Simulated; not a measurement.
# CuSe: a relaxation

The task: find the equilibrium cell of CuSe.

Program: an electronic-structure code. Level of theory: DFT PBEsol, scalar-relativistic, plane waves, PAW. These are calculated values, not measurements.

## (1) Starting point

The structure is tetragonal, space group P4/nmm (No. 129). The conventional cell has a = 3.775 Å, b = 3.775 Å, c = 5.438 Å, α = 90.00°, β = 90.00°, γ = 90.00°. Cu (site symmetry -4m2) is surrounded by 4 Se at 2.41 Å and 4 Cu at 2.67 Å. Se (site symmetry 4mm) is surrounded by 4 Cu at 2.41 Å.

As a file:

```
Cu Se
1.0
     3.77458    0.00000    0.00000
     0.00000    3.77458    0.00000
     0.00000    0.00000    5.43834
Cu Se
2 2
Direct
  0.00000 0.00000 0.00000
  0.50000 0.50000 0.00000
  0.50000 0.00000 0.72300
  0.00000 0.50000 0.27700
```

Source of the structure: the Materials Project (structure only).

## (2) Probe: one point at the start

input.yaml

```yaml
crystal:
  lattice:
    - [3.77457995, 0.0, 0.0]
    - [0.0, 3.77457995, 0.0]
    - [0.0, 0.0, 5.43834287]
  atoms:
    - { symbol: Cu, position: [0.0, 0.0, 0.0], spin: 1.0 }
    - { symbol: Cu, position: [0.5, 0.5, 0.0], spin: 1.0 }
    - { symbol: Se, position: [0.5, 0.0, 0.72299642] }
    - { symbol: Se, position: [0.0, 0.5, 0.27700358] }
basis:
  ecutwfc: 420
kpoints:
  mp_grid: { grid: [6, 6, 4] }
hamiltonian:
  xc: pbesol
scf:
  occupations: { method: gaussian, width: 0.1 }
  lower_state_search: "off"
output:
  forces: true
  stress: true
  eigenvalues: true
  populations: true
magnetization:
  spin_polarized: true
```

What it wrote, shortened:

```text
Warning: RAYON_NUM_THREADS=1 ignored (pool sized by the plan → 1); use --threads N
[...]
Pseudopotentials: kind: paw
Pseudopotential: Cu, paw, valence charge 19, recommended cutoff 420 eV (normal), Cu.paw
Pseudopotential: Se, paw, valence charge 16, recommended cutoff 420 eV (normal), Se.paw
Functional definition: PBEsol
[...]
Crystal: 4 atoms, lattice volume = 77.483 Å³
Basis set: ecut = 420 eV, 1491 PW (Γ), exchange–correlation on 54×54×80 points (8 copies of the dense FFT grid, shifted against one another)
Bands: 44, of which v1, the nominal top of the filled ones, is band 35 counted from 1 (34 counted from 0)
Symmetry: 16 space group operations
Space group: P4/nmm (ITA 129), of the structure as read, at distance tolerance 4.3e-5 Å
Magnetic group: BNS 129.411 (UNI 1071), of the structure as read, at distance tolerance 4.3e-5 Å
k-points: 30 of 144
[...]
Starting moments: Σ|m| = 2 μB on 2 of 4 sites
[...]
SCF iter   1: F=—  HF=-24029.171917 eV  |F-HF|=—  |Δ(HF+E_count)|=         —  Δρ=1.21e-1 (↑1.21e-1 ↓8.70e-2)  dr2=2.61e1  dr2_m=2.30e-1  M=1.644 μB ∫|m|=1.700 μB  β_m=0.30  ethr=3.10e-3  ⟨swp⟩=6.7  Hψ=9612  notcnv=0  defer=4
[...]
spin=Collinear: Kerker preconditioning applied to the charge; magnetization (m = ρ↑ − ρ↓) channel mixes plain (no charge-response kernel on spin).
[...]
spin-set hold released at iteration 6 (site moments contracting): the magnetisation degrees of freedom join the quasi-Newton model from the next iteration; the mixer history was flushed
[...]
SCF iter  17: F=-24026.259358 eV  HF=-24026.259358 eV  |F-HF|=3.64e-12  |Δ(HF+E_count)|=  2.00e-10  Δρ=9.78e-8 (↑9.78e-8 ↓9.45e-8)  dr2=2.90e-11  dr2_m=1.27e-12  M=-0.000 μB ∫|m|=0.000 μB  ethr=1.00e-12  ⟨swp⟩=1.5  Hψ=6627  notcnv=0
WARN: the starting moments were not kept: the SCF closed with an absolute magnetisation of 1.8e-6 μB, where they sum to 2 μB in size (2 sites). That is at most 0.1 of that sum. Measured as dr2_m measures the in/out step, that magnetisation stands 3.9e-13 eV from none, at or under the [...]
SCF converged after 17 iterations
Magnetization: -0.0000 μB (35.0000 up, 35.0000 down)
Absolute magnetization: 0.0000 μB (∫|ρ↑−ρ↓|, with the PAW one-centre terms)
Spin contamination: 0.0000 ħ² per cell (⟨S²⟩ above its minimum at these occupations)
Per-site moments (μB) at R_I (Å): [(-2.257647121624522e-7, 0.996102200386355), (-2.2576471190557456e-7, 0.996102200386355), (-2.8990949344927876e-7, 0.996102200386355), (-2.899094936715595e-7, 0.996102200386355)]
Free energy (F): -24026.259358 eV
[...]
E sigma→0 (E₀):  -24026.250168 eV
Entropy (-TS):   -0.018380 eV (-4.595 meV/atom)
Fermi energy:    9.609615 eV
[...]
--- Forces (eV/Å), atoms counted from 1 ---
  atom   1  Cu     0.00000000     0.00000000    -0.00000000
  atom   2  Cu     0.00000000     0.00000000    -0.00000000
  atom   3  Se     0.00000000     0.00000000     0.07743396
  atom   4  Se     0.00000000     0.00000000    -0.07743396
[...]
--- Stress (GPa, compression-positive) ---
       -2.351562       0.000000       0.000000
        0.000000      -2.351562       0.000000
        0.000000       0.000000      -1.404765
  P = ⅓ Tr σ = -2.0360 GPa (-20.360 kbar)
--- Band table (eV; the first three rows and the last of 60) ---
[...]
--- Löwdin populations: 4 sites ---
  site symbol       q [e]    m [muB]
     0     Cu     18.3529    -0.0000
     1     Cu     18.3529    -0.0000
     2     Se     16.4440    -0.0000
     3     Se     16.4440    -0.0000
  spilling = 0.005803 (of n_electrons = 70.000000)
```

It took 27 s on 1 thread of an Arm CPU, shared host; peak memory 0.44 GiB.

By site:

```csv
atom,Löwdin electrons
Cu1,18.35
Cu2,18.35
Se3,16.44
Se4,16.44
```

The Löwdin counts miss 0.41 of the 70 electrons, which the atomic orbitals do not span, so they are no charges.

Read-out: pressure -2.0 GPa, largest force 0.08 eV/Å, gap on this mesh none (metal). By this gap the next run takes a mesh of 12×12×8.

## (3) The relaxation

input.yaml

```yaml
crystal:
  lattice:
    - [3.77457995, 0.0, 0.0]
    - [0.0, 3.77457995, 0.0]
    - [0.0, 0.0, 5.43834287]
  atoms:
    - { symbol: Cu, position: [0.0, 0.0, 0.0] }
    - { symbol: Cu, position: [0.5, 0.5, 0.0] }
    - { symbol: Se, position: [0.5, 0.0, 0.72299642] }
    - { symbol: Se, position: [0.0, 0.5, 0.27700358] }
basis:
  ecutwfc: 420
kpoints:
  mp_grid: { grid: [12, 12, 8] }
hamiltonian:
  xc: pbesol
scf:
  occupations: { method: gaussian, width: 0.1 }
output:
  forces: true
  stress: true
  eigenvalues: true
relax:
  adjacent_minimum: "off"
  f_tol: 0.005
  max_steps: 80
  cell: { stress_tol: 0.05 }
```

What it wrote:

```text
Warning: RAYON_NUM_THREADS=1 ignored (pool sized by the plan → 1); use --threads N
Engine: dft, aarch64-unknown-linux-gnu
Pseudopotentials: kind: paw
Pseudopotential: Cu, paw, valence charge 19, recommended cutoff 420 eV (normal), Cu.paw
Pseudopotential: Se, paw, valence charge 16, recommended cutoff 420 eV (normal), Se.paw
Functional definition: PBEsol
  exchange = pbesol_x
  correlation = pbesol_c
Crystal: 4 atoms, lattice volume = 77.483 Å³
Basis set: ecut = 420 eV, 1491 PW (Γ), exchange–correlation on 54×54×80 points (8 copies of the dense FFT grid, shifted against one another)
Bands: 42, of which v1, the nominal top of the filled ones, is band 35 counted from 1 (34 counted from 0)
Symmetry: 16 space group operations
Space group: P4/nmm (ITA 129), of the structure as read, at distance tolerance 4.3e-5 Å
k-points: 140 of 1152
Non-local potential: Cu, projectors of the file, l = 0: 3, l = 1: 2, l = 2: 3, l = 3: 1
Non-local potential: Se, projectors of the file, l = 0: 2, l = 1: 2, l = 2: 3, l = 3: 1
PAW form: soft (Blöchl's): semilocal exchange-correlation on the pseudo side does not see the compensation charge
PAW frozen core: Cu, regenerated for the run's functional, and the local potential with it (the file was generated under x = pbe(κ = 0.804, μ = 0.2195149727645171), c = pbe(β = 0.06672455060314922))
PAW frozen core: Se, regenerated for the run's functional, and the local potential with it (the file was generated under x = pbe(κ = 0.804, μ = 0.2195149727645171), c = pbe(β = 0.06672455060314922))
PAW one-centre angular grid: Cu, 590 points (default); XC on 64 Gauss nodes
PAW one-centre angular grid: Se, 590 points (default); XC on 64 Gauss nodes
Initial density: superposition of atomic densities (neutral atoms: chi_scale 0, normalization atom), corrected by the library's trained network
Initial wavefunctions: pseudopotential atomic-orbital guess
Functional: x = pbesol(κ = 0.804, μ = 0.12345679012345678), c = pbesol(β = 0.046)
SCF iter   1: F=—  HF=-24026.290420 eV  |F-HF|=—  |Δ(HF+E_count)|=         —  Δρ=1.01e-2  dr2=4.50e-2  ethr=1.77e-3  ⟨swp⟩=5.2  Hψ=20922  notcnv=0  defer=43
preconditioner: auto → LDOS  [metal: Δε(μ)=0.013 eV  Ē_g=9.556 eV  σ=0.100 eV  W_gap=0.07  n_scr=28 (ndim 8)  ℏωp=24.6 eV  f_vac=0.116  D(μ)=2.74/eV (n_scr^D=20)  β→1.0]
SCF iter   2: F=—  HF=-24026.304653 eV  |F-HF|=—  |Δ(HF+E_count)|=   1.42e-2  Δρ=1.29e-2  dr2=6.80e-2  ethr=6.43e-5  ⟨swp⟩=2.0  Hψ=12585  notcnv=0  defer=297
SCF iter   3: F=—  HF=-24026.281031 eV  |F-HF|=—  |Δ(HF+E_count)|=   2.36e-2  Δρ=3.87e-3  dr2=6.95e-3  ethr=6.43e-5  ⟨swp⟩=2.0  Hψ=11164  notcnv=0  defer=297
SCF iter   4: F=—  HF=-24026.279711 eV  |F-HF|=—  |Δ(HF+E_count)|=   1.32e-3  Δρ=1.47e-3  dr2=1.08e-3  ethr=9.92e-6  ⟨swp⟩=2.0  Hψ=6884  notcnv=0  defer=297
SCF iter   5: F=—  HF=-24026.279486 eV  |F-HF|=—  |Δ(HF+E_count)|=   2.26e-4  Δρ=4.27e-4  dr2=1.10e-4  ethr=1.54e-6  ⟨swp⟩=2.2  Hψ=7732  notcnv=0  defer=297
SCF iter   6: F=—  HF=-24026.279461 eV  |F-HF|=—  |Δ(HF+E_count)|=   2.45e-5  Δρ=6.33e-5  dr2=1.84e-6  ethr=1.57e-7  ⟨swp⟩=2.0  Hψ=7273  notcnv=0  defer=297
SCF iter   7: F=—  HF=-24026.279476 eV  |F-HF|=—  |Δ(HF+E_count)|=   1.45e-5  Δρ=2.16e-5  dr2=3.52e-7  ethr=2.63e-9  ⟨swp⟩=2.4  Hψ=8516  notcnv=0  defer=297
SCF iter   8: F=-24026.279476 eV  HF=-24026.279476 eV  |F-HF|=1.95e-9  |Δ(HF+E_count)|=   3.46e-8  Δρ=2.63e-6  dr2=2.93e-9  ethr=1.43e-10  ⟨swp⟩=9.1  Hψ=26598  notcnv=0
SCF 1 converged in 8 iterations: F = -24026.279476 eV  dr2 = 2.93e-9
relax step   1: F+E_penalty+E_count = -24026.27947572 eV  Δ(F+E_penalty+E_count) = +0.000e0 eV  max|allowed force component| = 2.046e-2 eV/Å  Δτ_max = 0.0000 Å  P = -2.092 GPa  Ω = 77.483 Å³  (8 SCF iters, dr2 threshold 1.00e-7 eV, accepted)
Crystal: 4 atoms, lattice volume = 72.867 Å³
Basis set: ecut = 420 eV, 1449 PW (Γ), exchange–correlation on 54×54×80 points (8 copies of the dense FFT grid, shifted against one another)
Initial density: handed on by an earlier stage of this run
Initial wavefunctions: those handed on with the density
iter 1 solved again at ethr=7.71e-5 eV; its pass at ethr=3.10e-3 eV (dr2=5.40e-2 eV) is discarded
SCF iter   1: F=—  HF=-24026.327858 eV  |F-HF|=—  |Δ(HF+E_count)|=         —  Δρ=6.91e-3  dr2=5.49e-2  ethr=7.71e-5  ⟨swp⟩=2.0  Hψ=30987  notcnv=0
preconditioner: auto → LDOS  [metal: Δε(μ)=0.021 eV  Ē_g=9.774 eV  σ=0.100 eV  W_gap=0.12  n_scr=28 (ndim 8)  ℏωp=25.4 eV  f_vac=0.057  D(μ)=2.41/eV (n_scr^D=20)  β→1.0]
SCF iter   2: F=—  HF=-24026.338266 eV  |F-HF|=—  |Δ(HF+E_count)|=   1.04e-2  Δρ=1.23e-2  dr2=8.61e-2  ethr=7.71e-5  ⟨swp⟩=2.3  Hψ=11239  notcnv=0
SCF iter   3: F=—  HF=-24026.311056 eV  |F-HF|=—  |Δ(HF+E_count)|=   2.72e-2  Δρ=2.05e-3  dr2=3.24e-3  ethr=7.71e-5  ⟨swp⟩=2.0  Hψ=9041  notcnv=0
SCF iter   4: F=—  HF=-24026.310215 eV  |F-HF|=—  |Δ(HF+E_count)|=   8.41e-4  Δρ=9.53e-4  dr2=4.66e-4  ethr=4.64e-6  ⟨swp⟩=2.1  Hψ=8198  notcnv=0  defer=1
SCF iter   5: F=—  HF=-24026.310208 eV  |F-HF|=—  |Δ(HF+E_count)|=   7.76e-6  Δρ=5.19e-4  dr2=1.57e-4  ethr=6.66e-7  ⟨swp⟩=1.0  Hψ=5858  notcnv=0  defer=1
SCF iter   6: F=—  HF=-24026.310164 eV  |F-HF|=—  |Δ(HF+E_count)|=   4.38e-5  Δρ=1.95e-4  dr2=2.05e-5  ethr=2.24e-7  ⟨swp⟩=1.0  Hψ=5860  notcnv=0  defer=1
SCF iter   7: F=—  HF=-24026.310160 eV  |F-HF|=—  |Δ(HF+E_count)|=   3.90e-6  Δρ=4.70e-5  dr2=1.56e-6  ethr=2.93e-8  ⟨swp⟩=2.0  Hψ=9486  notcnv=0  defer=1
SCF iter   8: F=-24026.310160 eV  HF=-24026.310160 eV  |F-HF|=7.84e-9  |Δ(HF+E_count)|=   1.46e-7  Δρ=5.75e-6  dr2=7.02e-9  ethr=5.71e-10  ⟨swp⟩=5.3  Hψ=25168  notcnv=0
SCF 2 converged in 8 iterations: F = -24026.310160 eV  dr2 = 7.02e-9
relax step   2: F+E_penalty+E_count = -24026.31015967 eV  Δ(F+E_penalty+E_count) = -3.068e-2 eV  max|allowed force component| = 1.777e-2 eV/Å  Δτ_max = 0.0735 Å  P = -0.353 GPa  Ω = 72.867 Å³  energy of the carried Pulay correction = +1.379e-3 eV  (8 SCF iters, dr2 threshold 4.00e-7 eV, accepted)
Crystal: 4 atoms, lattice volume = 72.770 Å³
Basis set: ecut = 420 eV, 1433 PW (Γ), exchange–correlation on 54×54×80 points (8 copies of the dense FFT grid, shifted against one another)
iter 1 solved again at ethr=7.84e-7 eV; its pass at ethr=3.10e-3 eV (dr2=5.49e-4 eV) is discarded
SCF iter   1: F=—  HF=-24026.313209 eV  |F-HF|=—  |Δ(HF+E_count)|=         —  Δρ=1.10e-3  dr2=5.35e-4  ethr=7.84e-7  ⟨swp⟩=2.0  Hψ=29976  notcnv=0
preconditioner: auto → LDOS  [metal: Δε(μ)=0.005 eV  Ē_g=9.799 eV  σ=0.100 eV  W_gap=0.03  n_scr=28 (ndim 8)  ℏωp=25.4 eV  f_vac=0.062  D(μ)=2.46/eV (n_scr^D=20)  β→1.0]
SCF iter   2: F=—  HF=-24026.313208 eV  |F-HF|=—  |Δ(HF+E_count)|=   1.10e-6  Δρ=1.06e-3  dr2=4.38e-4  ethr=7.65e-7  ⟨swp⟩=2.0  Hψ=10543  notcnv=0
SCF iter   3: F=—  HF=-24026.313082 eV  |F-HF|=—  |Δ(HF+E_count)|=   1.26e-4  Δρ=4.49e-4  dr2=8.25e-5  ethr=6.26e-7  ⟨swp⟩=2.0  Hψ=10504  notcnv=0
SCF iter   4: F=—  HF=-24026.313053 eV  |F-HF|=—  |Δ(HF+E_count)|=   2.92e-5  Δρ=1.38e-4  dr2=8.50e-6  ethr=1.18e-7  ⟨swp⟩=2.0  Hψ=7455  notcnv=0
SCF iter   5: F=—  HF=-24026.313051 eV  |F-HF|=—  |Δ(HF+E_count)|=   1.40e-6  Δρ=3.25e-5  dr2=4.84e-7  ethr=1.21e-8  ⟨swp⟩=2.0  Hψ=7202  notcnv=0
SCF iter   6: F=-24026.313051 eV  HF=-24026.313051 eV  |F-HF|=1.56e-9  |Δ(HF+E_count)|=   8.75e-8  Δρ=3.02e-6  dr2=4.04e-9  ethr=5.71e-10  ⟨swp⟩=4.6  Hψ=20924  notcnv=0
SCF 3 converged in 6 iterations: F = -24026.313051 eV  dr2 = 4.04e-9
relax step   3: F+E_penalty+E_count = -24026.31305127 eV  Δ(F+E_penalty+E_count) = -2.892e-3 eV  max|allowed force component| = 3.278e-2 eV/Å  Δτ_max = 0.0072 Å  P = +0.061 GPa  Ω = 72.770 Å³  energy of the carried Pulay correction = +1.408e-3 eV  (6 SCF iters, dr2 threshold 4.00e-7 eV, accepted)
[... 10 lines left out ...]
relax step   4: F+E_penalty+E_count = -24026.31336774 eV  Δ(F+E_penalty+E_count) = -3.165e-4 eV  max|allowed force component| = 4.816e-2 eV/Å  Δτ_max = 0.0053 Å  P = -0.278 GPa  Ω = 72.824 Å³  energy of the carried Pulay correction = +1.392e-3 eV  (6 SCF iters, dr2 threshold 3.04e-7 eV, accepted)
Crystal: 4 atoms, lattice volume = 72.751 Å³
iter 1 solved again at ethr=2.56e-7 eV; its pass at ethr=3.10e-3 eV (dr2=1.79e-4 eV) is discarded
SCF iter   1: F=—  HF=-24026.313696 eV  |F-HF|=—  |Δ(HF+E_count)|=         —  Δρ=5.89e-4  dr2=1.81e-4  ethr=2.56e-7  ⟨swp⟩=2.1  Hψ=24695  notcnv=0
preconditioner: auto → LDOS  [metal: Δε(μ)=0.007 eV  Ē_g=9.789 eV  σ=0.100 eV  W_gap=0.04  n_scr=28 (ndim 8)  ℏωp=25.4 eV  f_vac=0.062  D(μ)=2.47/eV (n_scr^D=20)  β→1.0]
SCF iter   2: F=—  HF=-24026.313671 eV  |F-HF|=—  |Δ(HF+E_count)|=   2.49e-5  Δρ=2.69e-4  dr2=3.27e-5  ethr=2.56e-7  ⟨swp⟩=2.0  Hψ=9106  notcnv=0
SCF iter   3: F=—  HF=-24026.313663 eV  |F-HF|=—  |Δ(HF+E_count)|=   7.54e-6  Δρ=2.52e-4  dr2=2.99e-5  ethr=4.67e-8  ⟨swp⟩=2.0  Hψ=10786  notcnv=0
SCF iter   4: F=—  HF=-24026.313659 eV  |F-HF|=—  |Δ(HF+E_count)|=   4.45e-6  Δρ=1.23e-4  dr2=8.58e-6  ethr=4.27e-8  ⟨swp⟩=1.5  Hψ=5967  notcnv=0
SCF iter   5: F=—  HF=-24026.313657 eV  |F-HF|=—  |Δ(HF+E_count)|=   1.39e-6  Δρ=4.42e-5  dr2=8.90e-7  ethr=1.23e-8  ⟨swp⟩=1.8  Hψ=6273  notcnv=0
SCF iter   6: F=-24026.313657 eV  HF=-24026.313657 eV  |F-HF|=1.83e-8  |Δ(HF+E_count)|=   1.64e-7  Δρ=7.09e-6  dr2=2.40e-8  ethr=2.84e-10  ⟨swp⟩=3.0  Hψ=21974  notcnv=0
SCF 5 converged in 6 iterations: F = -24026.313657 eV  dr2 = 2.40e-8
relax step   5: F+E_penalty+E_count = -24026.31365723 eV  Δ(F+E_penalty+E_count) = -2.895e-4 eV  max|allowed force component| = 1.208e-5 eV/Å  Δτ_max = 0.0043 Å  P = +0.009 GPa  Ω = 72.751 Å³  energy of the carried Pulay correction = +1.414e-3 eV  (6 SCF iters, dr2 threshold 1.98e-7 eV, accepted)
Basis set: ecut = 420 eV, 1433 PW (Γ), exchange–correlation on 50×50×72 points (8 copies of the dense FFT grid, shifted against one another)
Initial wavefunctions: pseudopotential atomic-orbital guess (no wavefunctions were taken with the density)
iter 1 solved again at ethr=1.32e-7 eV; its pass at ethr=3.10e-3 eV (dr2=9.23e-5 eV) is discarded
SCF iter   1: F=—  HF=-24026.312098 eV  |F-HF|=—  |Δ(HF+E_count)|=         —  Δρ=1.01e-4  dr2=1.09e-6  ethr=1.32e-7  ⟨swp⟩=3.1  Hψ=35035  notcnv=0
preconditioner: auto → LDOS  [metal: Δε(μ)=0.005 eV  Ē_g=9.792 eV  σ=0.100 eV  W_gap=0.03  n_scr=28 (ndim 8)  ℏωp=25.4 eV  f_vac=0.060  D(μ)=2.47/eV (n_scr^D=20)  β→1.0]
Step cancelled. What follows is not a result of the run: it is the report of the last solve that finished, which converged after 6 SCF iterations.
Free energy (F): -24026.313657 eV
Harris-Foulkes:  -24026.313657 eV  (|F-HF|=1.83e-8)
Internal energy: -24026.301317 eV  (E = F + TS)
E sigma→0 (E₀):  -24026.307487 eV
Entropy (-TS):   -0.012340 eV (-3.085 meV/atom)
Fermi energy:    10.632470 eV
--- Per-component energies (eV) ---
  E_band       = -1641.262965
  E_kinetic    = 835.306688
  E_local      = -15730.848089  (includes V_loc(G=0)·N_el)
  E_nonlocal   = -396.495480
  E_hartree    = 7272.776231
  E_xc         = -383.857279
  E_vxc        = -425.903197  (∫ρ·V_xc dr)
  E_paw        = -6991.516114  (= ΣΔE_a)
  E_vpaw       = -468.894416  (= ΣTr[D̂ρ^β])
  E_aug_tail   = -0.000798  (compensation charges beyond the density's cutoff)
  E_ewald      = -8634.095781
  E_core_change = 2.429305  (= ΣΔE_core)
  E_smearing   = -0.012340  (= −TS)
  E_closure    = 0.000000  (closes the sum)
  Σ components = -24026.313657   (vs F -24026.313657, Δ=0.00e0)
--- Forces (eV/Å), atoms counted from 1 ---
  atom   1  Cu     0.00000000     0.00000000    -0.00000000
  atom   2  Cu     0.00000000     0.00000000     0.00000000
  atom   3  Se     0.00000000     0.00000000    -0.00001208
  atom   4  Se     0.00000000     0.00000000     0.00001208
  max |Σ_I F_I| component: 0.00e0 eV/Å
--- Stress (GPa, compression-positive) ---
       -0.039927       0.000000       0.000000
        0.000000      -0.039927       0.000000
        0.000000       0.000000      -0.041995
  P = ⅓ Tr σ = -0.0406 GPa (-0.406 kbar)
--- Band table (eV; the first three rows and the last of 140) ---
  k-point 0: bands = ["-101.6989", "-101.6920", "-59.2849", "-59.2769", "-59.2175", "-59.2175", "-59.1765", "-59.1765", "-37.1358", "-37.1351", "-37.1312", "-37.1303", "-37.1228", "-37.1228", "-37.1214", "-37.1214", "-37.1136", "-37.1130", "-3.7018", "-2.0767", "4.4429", "6.3790", "6.4835", "6.4835", "6.8352", "7.3846", "7.3846", "8.0122", "8.0526", "8.5546", "9.0113", "9.0171", "9.0171", "10.6299", "11.9546", "11.9546", "13.3276", "15.1166", "15.1666", "16.9687", "16.9687", "17.7309"]
  k-point 1: bands = ["-101.6989", "-101.6920", "-59.2849", "-59.2769", "-59.2176", "-59.2176", "-59.1765", "-59.1765", "-37.1358", "-37.1351", "-37.1312", "-37.1304", "-37.1228", "-37.1228", "-37.1214", "-37.1214", "-37.1136", "-37.1130", "-3.6530", "-2.1585", "4.5379", "6.3256", "6.4500", "6.4500", "6.8353", "7.4251", "7.4251", "8.0175", "8.0923", "8.5546", "9.0113", "9.0708", "9.0708", "10.4242", "11.8075", "11.8075", "13.6336", "15.2132", "15.2262", "17.1627", "17.1627", "17.5053"]
  k-point 2: bands = ["-101.6989", "-101.6920", "-59.2849", "-59.2769", "-59.2176", "-59.2176", "-59.1765", "-59.1765", "-37.1357", "-37.1352", "-37.1312", "-37.1304", "-37.1227", "-37.1227", "-37.1214", "-37.1214", "-37.1136", "-37.1130", "-3.5102", "-2.3783", "4.7953", "6.1655", "6.3801", "6.3801", "6.8356", "7.5093", "7.5093", "8.0303", "8.1909", "8.5545", "9.0113", "9.2268", "9.2268", "10.0297", "11.4485", "11.4485", "14.3147", "15.3566", "15.5352", "17.0005", "17.6493", "17.6493"]
  k-point 139: bands = ["-101.6955", "-101.6955", "-59.2809", "-59.2809", "-59.2219", "-59.2219", "-59.1730", "-59.1730", "-37.1342", "-37.1342", "-37.1312", "-37.1312", "-37.1229", "-37.1229", "-37.1217", "-37.1217", "-37.1128", "-37.1128", "-2.0513", "-2.0513", "5.2710", "5.2710", "6.3875", "6.3875", "7.1086", "7.1086", "7.3900", "7.3900", "7.7863", "7.7863", "8.1965", "8.1965", "8.2226", "8.2226", "9.5623", "9.5623", "16.5536", "16.5536", "17.5561", "17.5561", "18.8553", "18.8553"]
End of that report.
Error: SIGTERM received: cancelled by the caller after 1 completed SCF iterations
```

Wall time 2.8 min (1 thread of an Arm CPU, shared host).

Time ran out before the run ended; nothing from it is used below.

## (4) Results

```
                           quantity                              value
                              probe                          converged
                              relax                            timeout
probe: pressure, largest force, gap  -2.0 GPa, 0.08 eV/Å, none (metal)
```

What this shows: Only the probe's values stand, at the starting geometry and on a coarse mesh.
